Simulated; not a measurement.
# SrAuSi3 (SrSi3Au-type): from the first guess to the electronic structure, part 3 of 3

Task: find the zero-pressure cell of SrAuSi3 (SrSi3Au-type) and describe its electrons.

DFT r²SCAN, scalar-relativistic, plane waves, PAW (the target; the first runs use scalar-relativistic PBE).

### 5 Stepping to 19.402 Å³/atom, shape and atoms relaxed

input.yaml

```yaml
crystal:
  lattice:
    - [-2.2062995258, 2.2062995258, 4.9823753861]
    - [2.2062995258, -2.2062995258, 4.9823753861]
    - [2.2062995258, 2.2062995258, -4.9823753861]
  atoms:
    - { symbol: Au, position: [0.6332524966, 0.6332524966, 0.0] }
    - { symbol: Si, position: [0.3799544342, 0.3799544342, 0.0] }
    - { symbol: Si, position: [0.255437885, 0.755437885, 0.5] }
    - { symbol: Si, position: [0.755437885, 0.255437885, 0.5] }
    - { symbol: Sr, position: [0.9984183091, 0.9984183091, 0.0] }
basis:
  ecutwfc: 500
  ecutrho_ratio: 4
kpoints:
  mp_grid: { grid: [10, 10, 10] }
hamiltonian:
  xc: r2scan
scf:
  occupations: { method: gaussian, width: 0.05 }
output:
  forces: true
  stress: true
  eigenvalues: true
relax:
  f_tol: 0.01
  max_steps: 40
  cell: { stress_tol: 0.1, fix: [volume] }
```

The run is started by

```sh
dft run input.yaml --threads 4 --pin off --max-ram 7168MiB --backend cpu --events-out ev --progress --plain --runs-dir out
```

Standard output, cut to the lines that bear on the results:

```text
Warning: RAYON_NUM_THREADS=4 ignored (pool sized by the plan → 4); use --threads N
[...]
Pseudopotentials: kind: paw
Pseudopotential: Au, paw, valence charge 19, recommended cutoff 500 eV (meta_gga), Au.paw
Pseudopotential: Si, paw, valence charge 4, recommended cutoff 500 eV (meta_gga), Si.paw
Pseudopotential: Sr, paw, valence charge 10, recommended cutoff 500 eV (meta_gga), Sr.paw
Functional definition: r2SCAN
[...]
Crystal: 5 atoms, lattice volume = 97.012 Å³
[...]
    - [2.20604206934495, -2.20604206934495, 4.983538391623701]
    - [2.20604206934495, 2.20604206934495, -4.983538391623701]
  atoms:
    - { symbol: Au, position: [0.6328646393869692, 0.6328646393869692, -1.1924442836919532e-19] }
    - { symbol: Si, position: [0.37999717988217324, 0.37999717988217324, 4.933469504795125e-20] }
    - { symbol: Si, position: [0.2555759410855948, 0.7555759410855948, 0.5] }
    - { symbol: Si, position: [0.7555759410855948, 0.2555759410855948, 0.5] }
    - { symbol: Sr, position: [0.9984873084596679, 0.9984873084596679, 1.1062595199354255e-19] }
```

Wall time 17 s (4 threads of AMD EPYC 9R45 (Zen 5), shared host); peak memory 0.97 GiB.

How the relaxation went:

```csv
step,energy from step 1 (meV/atom),largest force component (eV/Å),pressure (GPa),volume (Å³/atom)
1,0.0,0.035,0.03,19.402
2,0.0,0.013,0.01,19.402
3,0.0,0.000,0.00,19.402
4,0.0,0.000,0.00,19.402
```

Step 1 is the start. Step 4 repeats the geometry before it on a plane-wave basis chosen anew for the final cell, which leaves the energy as it was. The run keeps the 8 symmetry operations that it found, so it can't reach a distortion that breaks them.

Result: volume 19.402 Å³/atom, pressure 0.00 GPa, a metal on this mesh.

### 6 Pressure against volume so far

```csv
step,level,mesh,relaxed,volume (Å³/atom),pressure (GPa)
2,PBE,6×6×6,all,19.808,-0.14
3,r²SCAN,10×10×10,"shape, atoms",19.808,-1.76
4,r²SCAN,10×10×10,"shape, atoms",19.576,-0.78
5,r²SCAN,10×10×10,"shape, atoms",19.402,0.00
```

### 7 A single point with the electronic structure

input.yaml

```yaml
crystal:
  lattice:
    - [-2.2060420693, 2.2060420693, 4.9835383916]
    - [2.2060420693, -2.2060420693, 4.9835383916]
    - [2.2060420693, 2.2060420693, -4.9835383916]
  atoms:
    - { symbol: Au, position: [0.6328646394, 0.6328646394, 0.0] }
    - { symbol: Si, position: [0.3799971799, 0.3799971799, 0.0] }
    - { symbol: Si, position: [0.2555759411, 0.7555759411, 0.5] }
    - { symbol: Si, position: [0.7555759411, 0.2555759411, 0.5] }
    - { symbol: Sr, position: [0.9984873085, 0.9984873085, 0.0] }
basis:
  ecutwfc: 500
  ecutrho_ratio: 4
kpoints:
  mp_grid: { grid: [10, 10, 10] }
  band_path:
    path:
      - [[0.0, 0.0, 0.0], [0.0, 0.0, 0.5], [0.25, 0.25, 0.25], [0.0, 0.5, 0.0], [0.0, 0.0, 0.0], [0.5, 0.5, -0.5], [0.29898826, 0.70101174, -0.29898826]]
      - [[-0.29898826, 0.29898826, 0.29898826], [0.0, 0.0, 0.0]]
      - [[0.0, 0.0, 0.5], [-0.09797651, 0.09797651, 0.5]]
      - [[0.5, 0.5, -0.09797651], [0.5, 0.5, -0.5]]
    npoints: 14
hamiltonian:
  xc: r2scan
scf:
  occupations: { method: gaussian, width: 0.05 }
  n_extra_bands: 17
output:
  forces: true
  stress: true
  eigenvalues: true
  populations: true
  dos: { projected: true, de: 0.02, nscf_kmesh: { grid: [15, 15, 15] } }
  bader: true
  write_density: true
  write_potential: true
  elf: true
  volumetric_format: npy
```

The run is started by

```sh
dft run input.yaml --threads 4 --pin off --max-ram 7168MiB --backend cpu --events-out ev --progress --plain --runs-dir out
```

Standard output:

```text
Warning: RAYON_NUM_THREADS=4 ignored (pool sized by the plan → 4); use --threads N
scf.n_extra_bands = 17 over 21 filled bands (N_el = 41.0): the run solves 38 bands
[... 11 set-up lines as earlier in the session ...]
Crystal: 5 atoms, lattice volume = 97.012 Å³
Basis set: ecut = 500 eV, 2455 PW (Γ), exchange–correlation on 180×180×180 points (64 copies of the dense FFT grid, shifted against one another)
Bands: 38, of which v1, the nominal top of the filled ones, is band 21 counted from 1 (20 counted from 0)
[... 2 set-up lines as earlier in the session ...]
k-points: 102 of 1000 (time reversal used)
[... 13 set-up lines as earlier in the session ...]
SCF iter   1: F=—  HF=-18637.625685 eV  |F-HF|=—  |Δ(HF+E_count)|=         —  Δρ=7.90e-3  dr2=1.18e-1  dr2_τ=3.84e-2  ethr=1.77e-3  ⟨swp⟩=6.9  Hψ=21288  notcnv=0  defer=326
preconditioner: auto → Kerker (q_TF=auto, 2.363 Å⁻¹)  [metal: Δε(μ)=0.016 eV  Ē_g=14.517 eV  σ=0.050 eV  W_gap=0.18  n_scr=14 (ndim 8)  ℏωp=21.0 eV  f_vac=0.000  D(μ)=1.49/eV (n_scr^D=10)]
SCF iter   2: F=—  HF=-18637.704400 eV  |F-HF|=—  |Δ(HF+E_count)|=   7.87e-2  Δρ=3.87e-3  dr2=2.41e-2  dr2_τ=2.51e-3  ethr=2.88e-4  ⟨swp⟩=2.9  Hψ=6521  notcnv=0  defer=1167
SCF iter   3: F=—  HF=-18637.702776 eV  |F-HF|=—  |Δ(HF+E_count)|=   1.62e-3  Δρ=1.92e-3  dr2=6.68e-3  dr2_τ=1.54e-4  ethr=5.88e-5  ⟨swp⟩=1.0  Hψ=2709  notcnv=0  defer=1167
SCF iter   4: F=—  HF=-18637.701886 eV  |F-HF|=—  |Δ(HF+E_count)|=   8.90e-4  Δρ=3.86e-4  dr2=2.13e-4  dr2_τ=6.69e-6  ethr=1.63e-5  ⟨swp⟩=2.7  Hψ=4225  notcnv=0  defer=1167
SCF iter   5: F=—  HF=-18637.701921 eV  |F-HF|=—  |Δ(HF+E_count)|=   3.49e-5  Δρ=9.45e-5  dr2=1.49e-5  dr2_τ=5.57e-7  ethr=5.19e-7  ⟨swp⟩=2.0  Hψ=4292  notcnv=0  defer=1167
SCF iter   6: F=—  HF=-18637.701859 eV  |F-HF|=—  |Δ(HF+E_count)|=   6.20e-5  Δρ=2.40e-5  dr2=7.80e-7  dr2_τ=1.19e-7  ethr=3.63e-8  ⟨swp⟩=2.0  Hψ=4393  notcnv=0  defer=1167
SCF iter   7: F=—  HF=-18637.701859 eV  |F-HF|=—  |Δ(HF+E_count)|=   2.12e-7  Δρ=7.39e-6  dr2=1.04e-7  dr2_τ=3.26e-9  ethr=2.44e-10  ⟨swp⟩=17.8  Hψ=33446  notcnv=0
SCF iter   8: F=-18637.701859 eV  HF=-18637.701859 eV  |F-HF|=3.72e-9  |Δ(HF+E_count)|=   5.60e-9  Δρ=2.09e-6  dr2=9.74e-9  dr2_τ=5.58e-10  ethr=2.44e-10  ⟨swp⟩=9.0  Hψ=18375  notcnv=0
SCF 1 converged in 8 iterations: F = -18637.701859 eV  dr2 = 9.74e-9
NSCF: frozen V_eff on 130 k-points
NSCF: frozen V_eff on 288 k-points
SCF converged after 8 iterations
Free energy (F): -18637.701859 eV
Harris-Foulkes:  -18637.701859 eV  (|F-HF|=3.72e-9)
Internal energy: -18637.699937 eV  (E = F + TS)
E sigma→0 (E₀):  -18637.700898 eV
Entropy (-TS):   -0.001922 eV (-0.384 meV/atom)
Fermi energy:    11.492660 eV
--- Per-component energies (eV) ---
  E_band       = -432.211987
  E_kinetic    = 972.171826
  E_local      = -3670.674265  (includes V_loc(G=0)·N_el)
  E_nonlocal   = 344.925427
  E_hartree    = 1471.338241
  E_xc         = -539.415574
  E_vxc        = -639.744747  (∫ρ·V_xc dr)
  E_paw        = -14001.222544  (= ΣΔE_a)
  E_vpaw       = -418.809528  (= ΣTr[D̂ρ^β])
  E_aug_tail   = 0.000708  (compensation charges beyond the density's cutoff)
  E_vtau       = 37.244627  (kinetic-family band-sum trace: ∫τ·v_τ [+ j·A + Jᵃ·Aᵃ] dr)
  E_ewald      = -3214.272098
  E_core_change = -0.551659  (= ΣΔE_core)
  E_smearing   = -0.001922  (= −TS)
  E_closure    = 0.000000  (closes the sum)
  Σ components = -18637.701859   (vs F -18637.701859, Δ=0.00e0)
--- Forces (eV/Å), atoms counted from 1 ---
  atom   1  Au     0.00000000     0.00000000     0.00045408
  atom   2  Si    -0.00000000    -0.00000000    -0.00021415
  atom   3  Si    -0.00000000    -0.00000000     0.00013822
  atom   4  Si     0.00000000    -0.00000000     0.00013822
  atom   5  Sr    -0.00000000     0.00000000    -0.00039150
  max |Σ_I F_I| component: 1.25e-4 eV/Å
--- Stress (GPa, compression-positive) ---
        0.000734       0.000000      -0.000000
        0.000000       0.000734      -0.000000
       -0.000000       0.000000      -0.001701
  P = ⅓ Tr σ = -0.0001 GPa (-0.001 kbar)
--- Band table (eV; the first three rows and the last of 102) ---
  k-point 0: bands = ["-97.8512", "-48.6486", "-48.6435", "-48.6435", "-25.3160", "-6.8657", "-6.7227", "-6.7227", "-1.1660", "3.6427", "3.9550", "4.6464", "4.6464", "5.6473", "6.4620", "7.0727", "7.4903", "8.0590", "8.0590", "11.3859", "11.4569", "11.4569", "12.0919", "15.3574", "15.3986", "15.3986", "15.8637", "17.3177", "17.3304", "17.3304", "17.9602", "18.4912", "19.0784", "20.4922", "20.4922", "22.0536", "22.5731", "22.8947"]
  k-point 1: bands = ["-97.8512", "-48.6486", "-48.6436", "-48.6436", "-25.3152", "-6.8626", "-6.7384", "-6.7319", "-1.0016", "3.4465", "3.9479", "4.5776", "4.6851", "5.6018", "6.3118", "7.0651", "7.0857", "8.3008", "8.9243", "10.5734", "10.5915", "11.7885", "13.0949", "14.3942", "15.4094", "15.6275", "16.7116", "17.2711", "17.3088", "17.5111", "18.0281", "18.6996", "19.3721", "20.0386", "20.4624", "21.6910", "22.8839", "23.1685"]
  k-point 2: bands = ["-97.8512", "-48.6486", "-48.6437", "-48.6437", "-25.3132", "-6.8555", "-6.7732", "-6.7557", "-0.5333", "2.9994", "3.8698", "4.5024", "4.8216", "5.4264", "6.0451", "6.7832", "7.0060", "8.4649", "9.5165", "9.5614", "10.5201", "12.7662", "13.3645", "14.4077", "15.5201", "15.5402", "16.5692", "17.0055", "17.0086", "18.2539", "18.4611", "19.0774", "19.4313", "20.7795", "20.8541", "22.2669", "22.4118", "24.0830"]
  k-point 101: bands = ["-97.8512", "-48.6487", "-48.6435", "-48.6435", "-25.3155", "-6.9314", "-6.7259", "-6.7259", "-0.4876", "2.7066", "3.4887", "4.8814", "4.8814", "4.9355", "5.6661", "7.4433", "7.4433", "7.8452", "10.1673", "12.7727", "12.9426", "12.9426", "13.4029", "13.9420", "13.9420", "14.4367", "14.6104", "15.2834", "16.2918", "16.7337", "16.7337", "18.0811", "18.1337", "21.8509", "21.8509", "22.3736", "22.6998", "22.6998"]
--- Löwdin populations: 5 sites ---
  site symbol       q [e]
     0     Au     18.4165
     1     Si      4.4973
     2     Si      4.5247
     3     Si      4.5247
     4     Sr      8.3389
  spilling = 0.017022 (of n_electrons = 41.000000)
--- Bader charges: 5 sites ---
  site symbol  charge [e]  shift [e]
     0     Au     -1.3528     0.0018
     1     Si     -0.2054     0.0003
     2     Si      0.0730     0.0011
     3     Si      0.0730     0.0011
     4     Sr      1.4123     0.0000
  estimated error of the sums over rays = 8.0e-4 e
```

Run time: 29 s. Hardware: 4 threads of AMD EPYC 9R45 (Zen 5), shared host; peak memory 1.4 GiB.

This gives: volume 19.402 Å³/atom, pressure 0.00 GPa, a metal on this mesh.

Band energies at the corners of the path (eV from the Fermi level), the three nearest on each side:

```csv
point,filled,empty
Γ,-0.11 -0.04 -0.04,0.60 3.87 3.91
X,-3.44 -3.32 -2.72,1.72 3.27 3.61
P,-3.27 -2.99 -2.99,0.92 3.71 3.71
N,-1.95 -0.98 -0.80,1.00 1.76 2.04
M,-4.05 -3.65 -1.32,1.28 1.45 1.45
S,-2.24 -0.81 -0.52,0.78 2.83 3.01
S0,-2.24 -0.81 -0.52,0.78 2.83 3.01
R,-4.17 -2.49 -2.46,1.62 2.65 3.15
G,-4.17 -2.49 -2.46,1.62 2.65 3.15
```

Bands that cross the Fermi level on the path (counted from 0), with the number of crossings: 19: 5, 20: 6, 21: 4.

The density of states, summed over windows 1 eV wide (Fermi level at zero):

```csv
from,to,total,Si 3p,Au 5d,Si 3s
-7,-6,5.73,1.11,4.36,0.08
-6,-5,3.42,0.50,2.55,0.18
-5,-4,2.14,0.89,0.77,0.27
-4,-3,2.00,1.32,0.33,0.19
-3,-2,1.90,1.28,0.18,0.23
-2,-1,2.15,1.44,0.16,0.26
-1,0,1.52,1.02,0.10,0.16
0,1,0.93,0.56,0.04,0.13
1,2,2.15,0.93,0.11,0.34
2,3,3.05,1.36,0.09,0.28
3,4,3.13,1.28,0.06,0.25
4,5,3.10,0.85,0.04,0.14
5,6,3.16,0.63,0.03,0.09
```

Below -7 eV the file holds 4.2 more states, down to its end at -10 eV.

The projection uses the shells of the potentials' files: it has no valence p orbitals on Au, Sr, nor d on Sr, so such weight is missing from the shares.

Axes a, b and c in the maps are those of this run's conventional cell (a, b, c = 4.412, 4.412, 9.967 Å).

Density in a lattice plane of the grid's cell (edges 4.41 and 9.97 Å, at 0.000 of the third edge), which holds Au and Si and Sr.

Ten even steps from '0' (0.04 e/Å³) to '9' (13.41 e/Å³):
```
1100000001
0000000000
0000000000
0000000000
0000000000
3100000001
9510000015
8400000004
1000000000
0000000000
0000000000
0000000000
0000000000
0000000000
0000000000
0000000000
0000000000
0000000000
1100000001
0100000001
```
Columns run along the first of these edges and rows up along the second, over one cell in 10 and 20 even steps from the bottom left corner. Atoms in the plane (fractional): Au at (0.00, 0.63), Si at (0.00, 0.38), Si at (0.50, 0.26), Si at (0.50, 0.76), Sr at (0.00, 1.00).

ELF in the same plane.

Ten even steps from '0' (0.00) to '9' (0.85):
```
7970121079
8611676116
0015898510
3346545643
4358474853
6548858845
8645898546
7644555446
4433212334
6653101356
8875222578
5388777883
3499999994
6799747997
5567373765
1236656632
0015898510
8611454116
8970010079
0791000197
```
Columns run along the first of these edges and rows up along the second, over one cell in 10 and 20 even steps from the bottom left corner. Atoms in the plane (fractional): Au at (0.00, 0.63), Si at (0.00, 0.38), Si at (0.50, 0.26), Si at (0.50, 0.76), Sr at (0.00, 1.00).

Both are smooth fields of the valence electrons: close to the nuclei they are not physical.

Maxima of ELF outside the ion cores: 0.86 on the Si–Si line, 1.0 Å from Si; 0.82 in the shell around Si, 0.8 Å from Si; 0.80 on the Si–Au line, 0.8 Å from Si.

### 8 What came out

What follows sums up all 3 parts.

| quantity | value |
| --- | --- |
| space group | I4mm (No. 107) |
| conventional cell | a = 4.412 Å, b = 4.412 Å, c = 9.967 Å, α = 90.00°, β = 90.00°, γ = 90.00° |
| volume | 19.402 Å³/atom |
| pressure | 0.00 GPa |
| gap | none (metal) |
| states at the Fermi level | 1.2 per eV per cell |
| Bader charges | Au -1.35; Si -0.21, +0.07; Sr +1.41 e |
| highest ELF outside the cores | 0.86, about 1.0 Å from Si |

What this shows: Bands cross the Fermi level, so it is a metal at this level; the largest share of the states at the Fermi level is Si 3p (75 % of the projected weight). The Bader partition leaves Sr most positive, at +1.41 e. Spin–orbit coupling is left out, though the cell holds Au; in elements this heavy it can shift levels and gaps by tenths of an eV.
